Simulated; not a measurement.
The system is ScCuO2.

```
CELL_PARAMETERS angstrom
1.60775 0.92823 5.69633
-1.60775 0.92823 5.69633
0.00000 -1.85647 5.69633
ATOMIC_POSITIONS crystal
Cu 0.00000 0.00000 0.00000
Sc 0.50000 0.50000 0.50000
O 0.89480 0.89480 0.89480
O 0.10520 0.10520 0.10520
```

- Program: an electronic-structure code
- Task: single point
- Functional: PBE
- Potentials or basis: built-in PAW
- Cutoff: 420 eV (not typed: the program's choice for these potentials)
- k mesh: 10 × 10 × 10
- Occupations: fermi-dirac, width 0.05 eV
- Spin: no spin polarisation

On this cell: pressure 2.8 GPa; largest force 0.906 eV/Å; band gap on the k mesh 2.10 eV, direct.

The same run follows on a disturbed copy (atoms moved at random, drawn with an rms of 0.05 Å):

```
CELL_PARAMETERS angstrom
1.60775 0.92823 5.69633
-1.60775 0.92823 5.69633
0.00000 -1.85647 5.69633
ATOMIC_POSITIONS crystal
Cu 0.00401 0.99757 0.00023
Sc 0.48451 0.51381 0.49903
O 0.88604 0.89172 0.89180
O 0.10772 0.10592 0.09946
```

What does the disturbed cell give?


Forces on the atoms (eV/Å):
```
Cu  -0.038  0.000 -1.489
Sc   0.299  0.013 -0.258
O   -0.102  0.059  0.845
O   -0.159 -0.072  0.903
```

Stress tensor (GPa, compression positive):
```
3.06 0.06 0.12
0.06 3.29 0.43
0.12 0.43 4.15
```

A k mesh can miss the band edges.

Cost: of two timed runs behind this (PBE single point; inputs of 4 atoms), the shorter needed 3.2 s of wall time and the longer 23 s, on 2 threads of Intel Xeon Platinum 8375C (Ice Lake). Launch command: `dft run input.yaml --threads 2 --pin off --max-ram 5120MiB --backend cpu --events-out ev --progress --plain --runs-dir out`. The hosts were shared, so the times are rough. The program was a development build.
